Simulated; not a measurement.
# EuMgPb (Pnma): the equilibrium volume, part 2 of 3

Aim: the volume at which the pressure of EuMgPb (Pnma) vanishes.

DFT PBEsol, scalar-relativistic, plane waves, PAW. The steps go on from the part before.

**3. Full relaxation**

input.yaml

```yaml
crystal:
  lattice:
    - [8.16715683, 0.0, 0.0]
    - [0.0, 4.95193329, 0.0]
    - [0.0, 0.0, 9.04579124]
  atoms:
    - { symbol: Eu, position: [0.019112, 0.25, 0.315387], spin: 7.55 }
    - { symbol: Eu, position: [0.519112, 0.25, 0.184613], spin: 7.55 }
    - { symbol: Eu, position: [0.980888, 0.75, 0.684613], spin: 7.55 }
    - { symbol: Eu, position: [0.480888, 0.75, 0.815387], spin: 7.55 }
    - { symbol: Mg, position: [0.153083, 0.25, 0.933609] }
    - { symbol: Mg, position: [0.653083, 0.25, 0.566391] }
    - { symbol: Mg, position: [0.846917, 0.75, 0.066391] }
    - { symbol: Mg, position: [0.346917, 0.75, 0.433609] }
    - { symbol: Pb, position: [0.271206, 0.25, 0.613103] }
    - { symbol: Pb, position: [0.771206, 0.25, 0.886897] }
    - { symbol: Pb, position: [0.728794, 0.75, 0.386897] }
    - { symbol: Pb, position: [0.228794, 0.75, 0.113103] }
basis:
  ecutwfc: 420
kpoints:
  mp_grid: { grid: [4, 6, 4] }
hamiltonian:
  xc: pbesol
scf:
  occupations: { method: gaussian, width: 0.05 }
  lower_state_search: "off"
output:
  forces: true
  stress: true
  eigenvalues: true
  populations: true
  hubbard: { sites: [{ species: Eu, l: f }] }
  write_density: true
  write_potential: true
  elf: true
  volumetric_format: npy
magnetization:
  spin_polarized: true
relax:
  adjacent_minimum: "off"
  f_tol: 0.005
  max_steps: 80
  cell: { stress_tol: 0.05 }
```

On the command line:

```bash
$ dft run input.yaml --threads 8 --pin off --max-ram 14336MiB --backend cpu --events-out ev --progress --plain --runs-dir out
```

The log of the run:

```text
Warning: RAYON_NUM_THREADS=8 ignored (pool sized by the plan → 8); use --threads N
Eu: projections on atomic orbitals take those of the free atom [Kr 4d10] 4f7 5s2 5p6 5d0 6s2, of charge +0.00 (hamiltonian.pseudopotentials.projection_atoms); the dataset's partial waves leave at most 1.0e-3 of an orbital's norm unspanned inside its sphere
Engine: dft, aarch64-unknown-linux-gnu
Pseudopotentials: kind: paw
Pseudopotential: Eu, paw, valence charge 17, recommended cutoff 420 eV (normal), Eu.paw
Pseudopotential: Mg, paw, valence charge 10, recommended cutoff 420 eV (normal), Mg.paw
Pseudopotential: Pb, paw, valence charge 14, recommended cutoff 420 eV (normal), Pb.paw
Functional definition: PBEsol
  exchange = pbesol_x
  correlation = pbesol_c
Crystal: 12 atoms, lattice volume = 365.841 Å³
Basis set: ecut = 420 eV, 7133 PW (Γ), exchange–correlation on 120×72×128 points (8 copies of the dense FFT grid, shifted against one another)
Bands: 117, of which v1, the nominal top of the filled ones, is band 82 counted from 1 (81 counted from 0)
Symmetry: 8 space group operations
Space group: Pnma (ITA 62), of the structure as read, at distance tolerance 7.2e-5 Å
Magnetic group: BNS 62.441 (UNI 539), of the structure as read, at distance tolerance 7.2e-5 Å
k-points: 36 of 96
Non-local potential: Eu, projectors of the file, l = 0: 3, l = 1: 2, l = 2: 2, l = 3: 3
Non-local potential: Mg, projectors of the file, l = 0: 3, l = 1: 2, l = 2: 1
Non-local potential: Pb, projectors of the file, l = 0: 2, l = 1: 2, l = 2: 2, l = 3: 2
PAW form: soft (Blöchl's): semilocal exchange-correlation on the pseudo side does not see the compensation charge
PAW frozen core: Eu, regenerated for the run's functional, and the local potential with it (the file was generated under x = pbe(κ = 0.804, μ = 0.2195149727645171), c = pbe(β = 0.06672455060314922))
PAW frozen core: Mg, regenerated for the run's functional, and the local potential with it (the file was generated under x = pbe(κ = 0.804, μ = 0.2195149727645171), c = pbe(β = 0.06672455060314922))
PAW frozen core: Pb, regenerated for the run's functional, and the local potential with it (the file was generated under x = pbe(κ = 0.804, μ = 0.2195149727645171), c = pbe(β = 0.06672455060314922))
PAW one-centre angular grid: Eu, 590 points (default); XC on 64 Gauss nodes
PAW one-centre angular grid: Mg, 110 points (default); XC on 64 Gauss nodes
PAW one-centre angular grid: Pb, 590 points (default); XC on 64 Gauss nodes
Initial density: superposition of atomic densities (chi_scale 0.1, normalization cell, long waves kept (reshape's long-wave potential 0.01 eV rms))
Starting moments: Σ|m| = 30.2 μB on 4 of 12 sites
Initial wavefunctions: pseudopotential atomic-orbital guess
Functional: x = pbesol(κ = 0.804, μ = 0.12345679012345678), c = pbesol(β = 0.046)
SCF iter   1: F=—  HF=-89328.156026 eV  |F-HF|=—  |Δ(HF+E_count)|=         —  Δρ=2.11e-1 (↑2.11e-1 ↓1.39e-1)  dr2=3.12e1  dr2_m=1.01e2  M=29.693 μB ∫|m|=30.149 μB  β_m=1.00  ethr=3.10e-3  ⟨swp⟩=6.0  Hψ=33206  notcnv=0  defer=44
preconditioner: auto → Kerker (q_TF=auto, 2.387 Å⁻¹)  [metal: Δε(μ)=0.004 eV  Ē_g=10.230 eV  σ=0.050 eV  W_gap=0.04  n_scr=74 (ndim 8)  ℏωp=20.5 eV  f_vac=0.000  D(μ)=11.81/eV (n_scr^D=78)]
spin=Collinear: Kerker preconditioning applied to the charge; magnetization (m = ρ↑ − ρ↓) channel mixes plain (no charge-response kernel on spin).
SCF iter   2: F=—  HF=-89307.183330 eV  |F-HF|=—  |Δ(HF+E_count)|=    2.10e1  Δρ=4.63e-2 (↑4.63e-2 ↓2.61e-2)  dr2=5.23e0  dr2_m=3.85e0  M=28.742 μB ∫|m|=29.437 μB  β_m=1.00  ethr=3.10e-3  ⟨swp⟩=3.6  Hψ=20038  notcnv=0  defer=1041
SCF iter   3: F=—  HF=-89311.958986 eV  |F-HF|=—  |Δ(HF+E_count)|=    4.78e0  Δρ=1.01e-2 (↑1.01e-2 ↓6.98e-3)  dr2=1.21e0  dr2_m=4.05e-2  M=28.254 μB ∫|m|=29.000 μB  β_m=1.00  ethr=3.10e-3  ⟨swp⟩=4.6  Hψ=18447  notcnv=0  defer=1052
SCF iter   4: F=—  HF=-89320.218236 eV  |F-HF|=—  |Δ(HF+E_count)|=    8.26e0  Δρ=9.48e-3 (↑9.48e-3 ↓3.76e-3)  dr2=2.08e-1  dr2_m=1.00e-1  M=28.053 μB ∫|m|=28.684 μB  β_m=0.30  ethr=7.37e-4  ⟨swp⟩=5.4  Hψ=21226  notcnv=0  defer=1073
SCF iter   5: F=—  HF=-89327.021901 eV  |F-HF|=—  |Δ(HF+E_count)|=    6.80e0  Δρ=9.27e-3 (↑9.27e-3 ↓4.70e-3)  dr2=5.98e-1  dr2_m=3.13e-2  M=28.146 μB ∫|m|=28.857 μB  β_m=1.00  ethr=1.27e-4  ⟨swp⟩=4.9  Hψ=17027  notcnv=0  defer=1077
SCF iter   6: F=—  HF=-89329.537798 eV  |F-HF|=—  |Δ(HF+E_count)|=    2.52e0  Δρ=1.00e-2 (↑1.00e-2 ↓1.86e-3)  dr2=2.82e-1  dr2_m=1.13e-1  M=27.964 μB ∫|m|=28.514 μB  β_m=0.30  ethr=1.27e-4  ⟨swp⟩=5.7  Hψ=20837  notcnv=0  defer=1101
SCF iter   7: F=—  HF=-89330.468483 eV  |F-HF|=—  |Δ(HF+E_count)|=   9.31e-1  Δρ=2.95e-3 (↑2.95e-3 ↓1.86e-3)  dr2=5.57e-2  dr2_m=4.51e-3  M=28.090 μB ∫|m|=28.711 μB  β_m=1.00  ethr=1.27e-4  ⟨swp⟩=4.3  Hψ=14128  notcnv=0  defer=1074
SCF iter   8: F=—  HF=-89330.953307 eV  |F-HF|=—  |Δ(HF+E_count)|=   4.85e-1  Δρ=2.72e-3 (↑2.72e-3 ↓7.82e-4)  dr2=1.87e-2  dr2_m=9.57e-3  M=28.060 μB ∫|m|=28.656 μB  β_m=0.30  ethr=3.39e-5  ⟨swp⟩=4.3  Hψ=17247  notcnv=0  defer=1073
SCF iter   9: F=—  HF=-89331.146489 eV  |F-HF|=—  |Δ(HF+E_count)|=   1.93e-1  Δρ=1.12e-3 (↑1.12e-3 ↓7.24e-4)  dr2=8.57e-3  dr2_m=9.10e-4  M=28.095 μB ∫|m|=28.717 μB  β_m=1.00  ethr=1.14e-5  ⟨swp⟩=2.5  Hψ=14231  notcnv=0  defer=1048
SCF iter  10: F=—  HF=-89331.252685 eV  |F-HF|=—  |Δ(HF+E_count)|=   1.06e-1  Δρ=1.09e-3 (↑1.09e-3 ↓3.71e-4)  dr2=6.54e-3  dr2_m=6.64e-4  M=28.098 μB ∫|m|=28.730 μB  β_m=1.00  ethr=5.22e-6  ⟨swp⟩=2.5  Hψ=11180  notcnv=0  defer=1049
SCF iter  11: F=—  HF=-89331.297102 eV  |F-HF|=—  |Δ(HF+E_count)|=   4.44e-2  Δρ=8.74e-4 (↑8.74e-4 ↓1.57e-4)  dr2=1.82e-3  dr2_m=8.58e-4  M=28.085 μB ∫|m|=28.710 μB  β_m=0.30  ethr=3.99e-6  ⟨swp⟩=3.4  Hψ=14280  notcnv=0  defer=1052
SCF iter  12: F=—  HF=-89331.317638 eV  |F-HF|=—  |Δ(HF+E_count)|=   2.05e-2  Δρ=2.55e-4 (↑2.55e-4 ↓1.37e-4)  dr2=7.08e-5  dr2_m=1.20e-4  M=28.090 μB ∫|m|=28.720 μB  β_m=0.30  ethr=1.11e-6  ⟨swp⟩=2.1  Hψ=11090  notcnv=0  defer=1050
Mixer restart at iter 12: flushing history
spin-set hold released at iteration 12 (site moments contracting): the magnetisation degrees of freedom join the quasi-Newton model from the next iteration; the mixer history was flushed
SCF iter  13: F=—  HF=-89331.328272 eV  |F-HF|=—  |Δ(HF+E_count)|=   1.06e-2  Δρ=1.46e-4 (↑1.33e-4 ↓1.46e-4)  dr2=3.95e-6  dr2_m=6.47e-5  M=28.091 μB ∫|m|=28.723 μB  β_m=0.65  ethr=4.32e-8  ⟨swp⟩=2.0  Hψ=13707  notcnv=0  defer=1050
SCF iter  14: F=—  HF=-89331.339801 eV  |F-HF|=—  |Δ(HF+E_count)|=   1.15e-2  Δρ=1.50e-3 (↑1.50e-3 ↓5.84e-5)  dr2=7.10e-3  dr2_m=2.01e-3  M=28.082 μB ∫|m|=28.707 μB  β_m=0.41  ethr=2.41e-9  ⟨swp⟩=4.3  Hψ=23355  notcnv=0  defer=1055
SCF iter  15: F=—  HF=-89331.339016 eV  |F-HF|=—  |Δ(HF+E_count)|=   7.85e-4  Δρ=3.79e-4 (↑3.79e-4 ↓8.04e-5)  dr2=3.32e-4  dr2_m=1.72e-4  M=28.090 μB ∫|m|=28.722 μB  β_m=0.70  ethr=2.41e-9  ⟨swp⟩=3.7  Hψ=19538  notcnv=0  defer=1050
SCF iter  16: F=—  HF=-89331.339008 eV  |F-HF|=—  |Δ(HF+E_count)|=   7.62e-6  Δρ=2.15e-4 (↑2.15e-4 ↓2.61e-5)  dr2=1.34e-4  dr2_m=4.74e-5  M=28.091 μB ∫|m|=28.724 μB  β_m=0.85  ethr=2.41e-9  ⟨swp⟩=2.0  Hψ=12349  notcnv=0  defer=1048
SCF iter  17: F=—  HF=-89331.338995 eV  |F-HF|=—  |Δ(HF+E_count)|=   1.32e-5  Δρ=3.16e-6 (↑2.52e-6 ↓3.16e-6)  dr2=9.31e-8  dr2_m=1.58e-8  M=28.092 μB ∫|m|=28.728 μB  β_m=0.93  ethr=2.41e-9  ⟨swp⟩=2.4  Hψ=12393  notcnv=0  defer=1048
SCF iter  18: F=—  HF=-89331.339000 eV  |F-HF|=—  |Δ(HF+E_count)|=   4.35e-6  Δρ=4.57e-6 (↑4.57e-6 ↓1.09e-6)  dr2=1.04e-7  dr2_m=1.26e-8  M=28.092 μB ∫|m|=28.728 μB  β_m=0.96  ethr=5.67e-11  ⟨swp⟩=19.9  Hψ=78086  notcnv=0
iter 19 did not close the SCF: its close was put off until two iterations running show no level that it waits for move by more than its bar (scf_convergence_deferred on its scf_iter line)
SCF iter  19: F=-89331.339000 eV  HF=-89331.339000 eV  |F-HF|=4.76e-9  |Δ(HF+E_count)|=   9.20e-9  Δρ=6.53e-7 (↑6.53e-7 ↓4.78e-7)  dr2=4.59e-9  dr2_m=2.13e-10  M=28.092 μB ∫|m|=28.728 μB  β_m=0.88  ethr=5.67e-11  ⟨swp⟩=6.7  Hψ=48168  notcnv=0
SCF iter  20: F=-89331.339000 eV  HF=-89331.339000 eV  |F-HF|=5.68e-10  |Δ(HF+E_count)|=   1.18e-9  Δρ=3.44e-7 (↑3.44e-7 ↓1.99e-7)  dr2=1.24e-9  dr2_m=1.43e-10  M=28.092 μB ∫|m|=28.728 μB  ethr=2.80e-12  ⟨swp⟩=5.5  Hψ=44882  notcnv=0
SCF 1 converged in 20 iterations: F = -89331.339000 eV  dr2 = 1.24e-9
relax step   1: F+E_penalty+E_count = -89331.33899951 eV  Δ(F+E_penalty+E_count) = +0.000e0 eV  max|allowed force component| = 1.313e-1 eV/Å  Δτ_max = 0.0000 Å  P = -2.803 GPa  Ω = 365.841 Å³  (20 SCF iters, dr2 threshold 1.00e-7 eV, accepted)
[... from here on, the SCF cycles and remarks between the steps are left out ...]
relax step   2: F+E_penalty+E_count = -89331.65867465 eV  Δ(F+E_penalty+E_count) = -3.197e-1 eV  max|allowed force component| = 5.268e-2 eV/Å  Δτ_max = 0.0398 Å  P = -0.166 GPa  Ω = 337.914 Å³  energy of the carried Pulay correction = +7.658e-3 eV  (11 SCF iters, dr2 threshold 1.20e-6 eV, accepted)
relax step   3: F+E_penalty+E_count = -89331.66778740 eV  Δ(F+E_penalty+E_count) = -9.113e-3 eV  max|allowed force component| = 1.886e-2 eV/Å  Δτ_max = 0.0326 Å  P = +0.045 GPa  Ω = 335.805 Å³  energy of the carried Pulay correction = +8.280e-3 eV  (10 SCF iters, dr2 threshold 3.38e-7 eV, accepted)
relax step   4: F+E_penalty+E_count = -89331.66686753 eV  Δ(F+E_penalty+E_count) = +9.199e-4 eV  max|allowed force component| = 3.863e-2 eV/Å  Δτ_max = 0.0290 Å  P = -0.026 GPa  Ω = 336.007 Å³  energy of the carried Pulay correction = +8.220e-3 eV  (10 SCF iters, dr2 threshold 4.36e-8 eV, rejected (line search))
relax step   5: F+E_penalty+E_count = -89331.67008882 eV  Δ(F+E_penalty+E_count) = -2.301e-3 eV  max|allowed force component| = 1.278e-2 eV/Å  Δτ_max = 0.0145 Å  P = -0.014 GPa  Ω = 335.989 Å³  energy of the carried Pulay correction = +8.225e-3 eV  (11 SCF iters, accepted)
relax step   6: F+E_penalty+E_count = -89331.67176873 eV  Δ(F+E_penalty+E_count) = -1.680e-3 eV  max|allowed force component| = 7.001e-3 eV/Å  Δτ_max = 0.0236 Å  P = -0.003 GPa  Ω = 335.456 Å³  energy of the carried Pulay correction = +8.383e-3 eV  (9 SCF iters, dr2 threshold 1.02e-8 eV, accepted)
relax step   7: F+E_penalty+E_count = -89331.67163945 eV  Δ(F+E_penalty+E_count) = +1.293e-4 eV  max|allowed force component| = 1.555e-2 eV/Å  Δτ_max = 0.0120 Å  P = +0.009 GPa  Ω = 335.255 Å³  energy of the carried Pulay correction = +8.443e-3 eV  (10 SCF iters, dr2 threshold 3.06e-9 eV, rejected (line search))
relax step   8: F+E_penalty+E_count = -89331.67194517 eV  Δ(F+E_penalty+E_count) = -1.764e-4 eV  max|allowed force component| = 1.040e-3 eV/Å  Δτ_max = 0.0057 Å  P = +0.000 GPa  Ω = 335.333 Å³  energy of the carried Pulay correction = +8.420e-3 eV  (11 SCF iters, accepted)
relax step   9: F+E_penalty+E_count = -89331.66425674 eV  Δ(F+E_penalty+E_count) = +7.688e-3 eV  max|allowed force component| = 1.097e-3 eV/Å  Δτ_max = 0.0000 Å  P = -0.010 GPa  Ω = 335.333 Å³  stress off target by 1.25e-2 GPa  SCF on the basis re-selected at this cell (its energy is not comparable with the rows above)  (8 SCF iters)
basis re-selected at this cell: Δ(F+E_penalty+E_count) = +7.688e-3 eV, ΔP = -0.010 GPa vs the last step (what re-selecting the basis moved, of the pressure what is left beyond the Pulay correction that the steps carried, after the strain that the cell walked since its last selection, with what the two solves' SCF thresholds leave and, on support functions, any second-order correction that the steps lacked; it is no measure of the basis error at this ecutwfc). The dense FFT grid was sized anew with the basis: this SCF ran on 54×36×60 points, the steps before it on 60×36×64, so part of this shift can come from that change (see relax.cell in the input reference). This SCF's stress stands 1.25e-2 GPa from its target on what of the cell is left free (relax.cell.stress_tol is 5.00e-2 GPa) and its largest allowed force component is 1.10e-3 eV/Å (relax.f_tol is 5.00e-3 eV/Å): within both
SCF converged after 8 iterations
Magnetization: 28.0913 μB (96.0457 up, 67.9543 down)
Absolute magnetization: 28.7236 μB (∫|ρ↑−ρ↓|, with the PAW one-centre terms)
Spin contamination: 0.1359 ħ² per cell (⟨S²⟩ above its minimum at these occupations)
Per-site moments (μB) at R_I (Å): [(6.836543619880824, 1.3727307473980208), (6.836543619880828, 1.37273074739802), (6.836543619880824, 1.372730747398021), (6.836543619880829, 1.372730747398021), (0.0028545182038257986, 1.21054694841998), (0.002854518203826667, 1.2105469484199802), (0.002854518203825586, 1.2105469484199796), (0.0028545182038263186, 1.2105469484199791), (-0.03790525677641637, 1.2105469484199791), (-0.03790525677641662, 1.2105469484199796), (-0.03790525677641649, 1.2105469484199802), (-0.037905256776417394, 1.21054694841998)]
Free energy (F): -89331.664257 eV
Harris-Foulkes:  -89331.664257 eV  (|F-HF|=0.00e0)
Internal energy: -89331.656387 eV  (E = F + TS)
E sigma→0 (E₀):  -89331.660322 eV
Entropy (-TS):   -0.007870 eV (-0.656 meV/atom)
Fermi energy:    10.102235 eV
--- Per-component energies (eV) ---
  E_band       = -1528.629976
  E_kinetic    = 2888.943661
  E_local      = -18293.040648  (includes V_loc(G=0)·N_el)
  E_nonlocal   = 3684.980482
  E_hartree    = 7025.594172
  E_xc         = -1695.959921
  E_vxc        = -1492.591330  (∫ρ·V_xc dr)
  E_paw        = -67309.622295  (= ΣΔE_a)
  E_vpaw       = -2368.110922  (= ΣTr[D̂ρ^β])
  E_aug_tail   = 0.000190  (compensation charges beyond the density's cutoff)
  E_ewald      = -15635.383268
  E_core_change = 2.831240  (= ΣΔE_core)
  E_smearing   = -0.007870  (= −TS)
  E_closure    = 0.000000  (closes the sum)
  Σ components = -89331.664257   (vs F -89331.664257, Δ=0.00e0)
--- Forces (eV/Å), atoms counted from 1 ---
  atom   1  Eu    -0.00059775    -0.00000000    -0.00076275
  atom   2  Eu    -0.00059775     0.00000000     0.00076275
  atom   3  Eu     0.00059775     0.00000000     0.00076275
  atom   4  Eu     0.00059775    -0.00000000    -0.00076275
  atom   5  Mg     0.00012849     0.00000000    -0.00109695
  atom   6  Mg     0.00012849     0.00000000     0.00109695
  atom   7  Mg    -0.00012849     0.00000000     0.00109695
  atom   8  Mg    -0.00012849     0.00000000    -0.00109695
  atom   9  Pb    -0.00035109     0.00000000    -0.00014477
  atom  10  Pb    -0.00035109    -0.00000000     0.00014477
  atom  11  Pb     0.00035109    -0.00000000     0.00014477
  atom  12  Pb     0.00035109     0.00000000    -0.00014477
  max |Σ_I F_I| component: 1.87e-18 eV/Å
--- Stress (GPa, compression-positive) ---
       -0.012485       0.000000       0.000000
        0.000000      -0.009919       0.000000
        0.000000       0.000000      -0.008835
  P = ⅓ Tr σ = -0.0104 GPa (-0.104 kbar)
--- Band table (eV; the first three rows and the last of 72) ---
  k-point 0 ↑: bands = ["-65.6997", "-65.6997", "-65.6996", "-65.6995", "-32.6477", "-32.6477", "-32.6461", "-32.6461", "-32.6428", "-32.6428", "-32.6413", "-32.6413", "-32.6364", "-32.6363", "-32.6363", "-32.6363", "-31.2069", "-31.2031", "-31.1994", "-31.1959", "-10.1117", "-10.0941", "-10.0627", "-10.0443", "-9.9933", "-9.9814", "-9.9797", "-9.9772", "-9.9661", "-9.9481", "-9.9149", "-9.9120", "-6.2984", "-6.2850", "-6.2828", "-6.2810", "-6.2794", "-6.2774", "-6.2731", "-6.2683", "-6.2459", "-6.2450", "-6.2439", "-6.2385", "-6.2302", "-6.2299", "-6.2272", "-6.2207", "-6.2197", "-6.2170", "-6.2075", "-6.2042", "0.5815", "1.5440", "1.6002", "1.7399", "5.9071", "6.0167", "7.0265", "7.7243", "7.9106", "8.6428", "8.6620", "8.8196", "9.0130", "9.4612", "9.4858", "9.5212", "9.5839", "9.6343", "9.7436", "9.8210", "9.8221", "9.8251", "9.8283", "9.8283", "9.8302", "9.8347", "9.8363", "9.8396", "9.8572", "9.8601", "9.8614", "9.8633", "9.8731", "9.8751", "9.8814", "9.8879", "9.8891", "9.8901", "9.9134", "9.9276", "9.9830", "10.0482", "10.3062", "10.4253", "10.4276", "10.5962", "10.6145", "10.8196", "10.8336", "11.1864", "11.4645", "11.5375", "11.5688", "12.0917", "12.3671", "12.4459", "12.6861", "12.7115", "13.3049", "13.4595", "13.8019", "13.8316", "13.8322", "14.0648", "14.4172"]
[... 3 lines left out ...]
--- Relaxed structure (8 steps of the walk, 6 accepted, 1 SCFs on fresh bases) ---
  F+E_penalty+E_count = -89331.66425674 eV   max|allowed force component| = 1.097e-3 eV/Å   (the final SCF, on the basis selected at the relaxed cell)
  cell:  # Å, volume = 335.3327 Å³
    - [7.831075509361404, 0.0, 0.0]
    - [0.0, 4.831155921261533, 0.0]
    - [0.0, 0.0, 8.86346259682396]
  atoms:
    - { symbol: Eu, position: [0.014130846172737884, 0.25, 0.30416381519241403] }
    - { symbol: Eu, position: [0.5141308461727379, 0.25, 0.19583618480758588] }
    - { symbol: Eu, position: [0.9858691538272621, 0.7500000000000001, 0.6958361848075859] }
    - { symbol: Eu, position: [0.48586915382726203, 0.7500000000000001, 0.8041638151924141] }
    - { symbol: Mg, position: [0.1554004709818534, 0.25, 0.9320000551960919] }
    - { symbol: Mg, position: [0.6554004709818533, 0.25, 0.5679999448039081] }
    - { symbol: Mg, position: [0.8445995290181468, 0.7500000000000001, 0.06799994480390802] }
    - { symbol: Mg, position: [0.34459952901814656, 0.7500000000000001, 0.432000055196092] }
    - { symbol: Pb, position: [0.2658403168778532, 0.25, 0.6066678427127686] }
    - { symbol: Pb, position: [0.765840316877853, 0.25, 0.8933321572872314] }
    - { symbol: Pb, position: [0.734159683122147, 0.7500000000000001, 0.39333215728723114] }
    - { symbol: Pb, position: [0.2341596831221468, 0.7500000000000001, 0.10666784271276877] }
--- Löwdin populations: 12 sites ---
  site symbol       q [e]    m [muB]
     0     Eu     17.1662     7.1145
     1     Eu     17.1662     7.1145
     2     Eu     17.1662     7.1145
     3     Eu     17.1662     7.1145
     4     Mg      8.6241     0.0028
     5     Mg      8.6241     0.0028
     6     Mg      8.6241     0.0028
     7     Mg      8.6241     0.0028
     8     Pb     15.0329    -0.1106
     9     Pb     15.0329    -0.1106
    10     Pb     15.0329    -0.1106
    11     Pb     15.0329    -0.1106
  spilling = 0.004313 (of n_electrons = 164.000000)
--- Occupation matrices: 4 shells (Löwdin-built; ε = 2.00e-2, provisional) ---
  Eu0 f_4F: site group Cs (m)
  Eu0 f_4F up     Tr n = 6.8453  λ = 0.965 0.968 0.976 0.981 0.982 0.985 0.988  [7× z3 0.14 A'(0.57)]
  Eu0 f_4F dn     Tr n = 0.0219  λ = 0.001 0.002 0.002 0.003 0.004 0.004 0.005  [7× z3 0.14 A'(0.57)]
  Eu1 f_4F: site group Cs (m)
  Eu1 f_4F up     Tr n = 6.8453  λ = 0.965 0.968 0.976 0.981 0.982 0.985 0.988  [7× z3 0.14 A'(0.57)]
  Eu1 f_4F dn     Tr n = 0.0219  λ = 0.001 0.002 0.002 0.003 0.004 0.004 0.005  [7× z3 0.14 A'(0.57)]
  Eu2 f_4F: site group Cs (m)
  Eu2 f_4F up     Tr n = 6.8453  λ = 0.965 0.968 0.976 0.981 0.982 0.985 0.988  [7× z3 0.14 A'(0.57)]
  Eu2 f_4F dn     Tr n = 0.0219  λ = 0.001 0.002 0.002 0.003 0.004 0.004 0.005  [7× z3 0.14 A'(0.57)]
  Eu3 f_4F: site group Cs (m)
  Eu3 f_4F up     Tr n = 6.8453  λ = 0.965 0.968 0.976 0.981 0.982 0.985 0.988  [7× z3 0.14 A'(0.57)]
  Eu3 f_4F dn     Tr n = 0.0219  λ = 0.001 0.002 0.002 0.003 0.004 0.004 0.005  [7× z3 0.14 A'(0.57)]
  Tr n, λ and their labels are of the run-group-symmetrised matrices; stabiliser: 8 of 16 elements of G0×{1,Θ} (closed), max defect 9.7e-16 at τ = 4.2e-3
```

Wall time 7.1 min (8 threads of Arm Neoverse V2, shared host); peak memory 3.3 GiB.

Relaxation path:

```tsv
step	energy from step 1 (meV/atom)	largest force component (eV/Å)	pressure (GPa)	volume (Å³/atom)
1	0.0	0.131	-2.80	30.487
2	-26.6	0.053	-0.17	28.159
3	-27.4	0.019	0.04	27.984
4	-27.3	0.039	-0.03	28.001
5	-27.6	0.013	-0.01	27.999
6	-27.7	0.007	0.00	27.955
7	-27.7	0.016	0.01	27.938
8	-27.7	0.001	0.00	27.944
9	-27.1	0.001	-0.01	27.944
```

Step 1 is the start. Steps 4, 7 were tried and not accepted. Step 9 repeats the geometry before it on a plane-wave basis chosen anew for the final cell, which shifts the energy by +0.6 meV/atom. The run keeps the 8 symmetry operations that it found, so it can't reach a distortion that breaks them.

This gives: volume 27.944 Å³/atom, pressure -0.01 GPa, a metal on this mesh, spin moments in the atoms' spheres Eu 6.84 μB.

(Continued in part 3 of 3.)
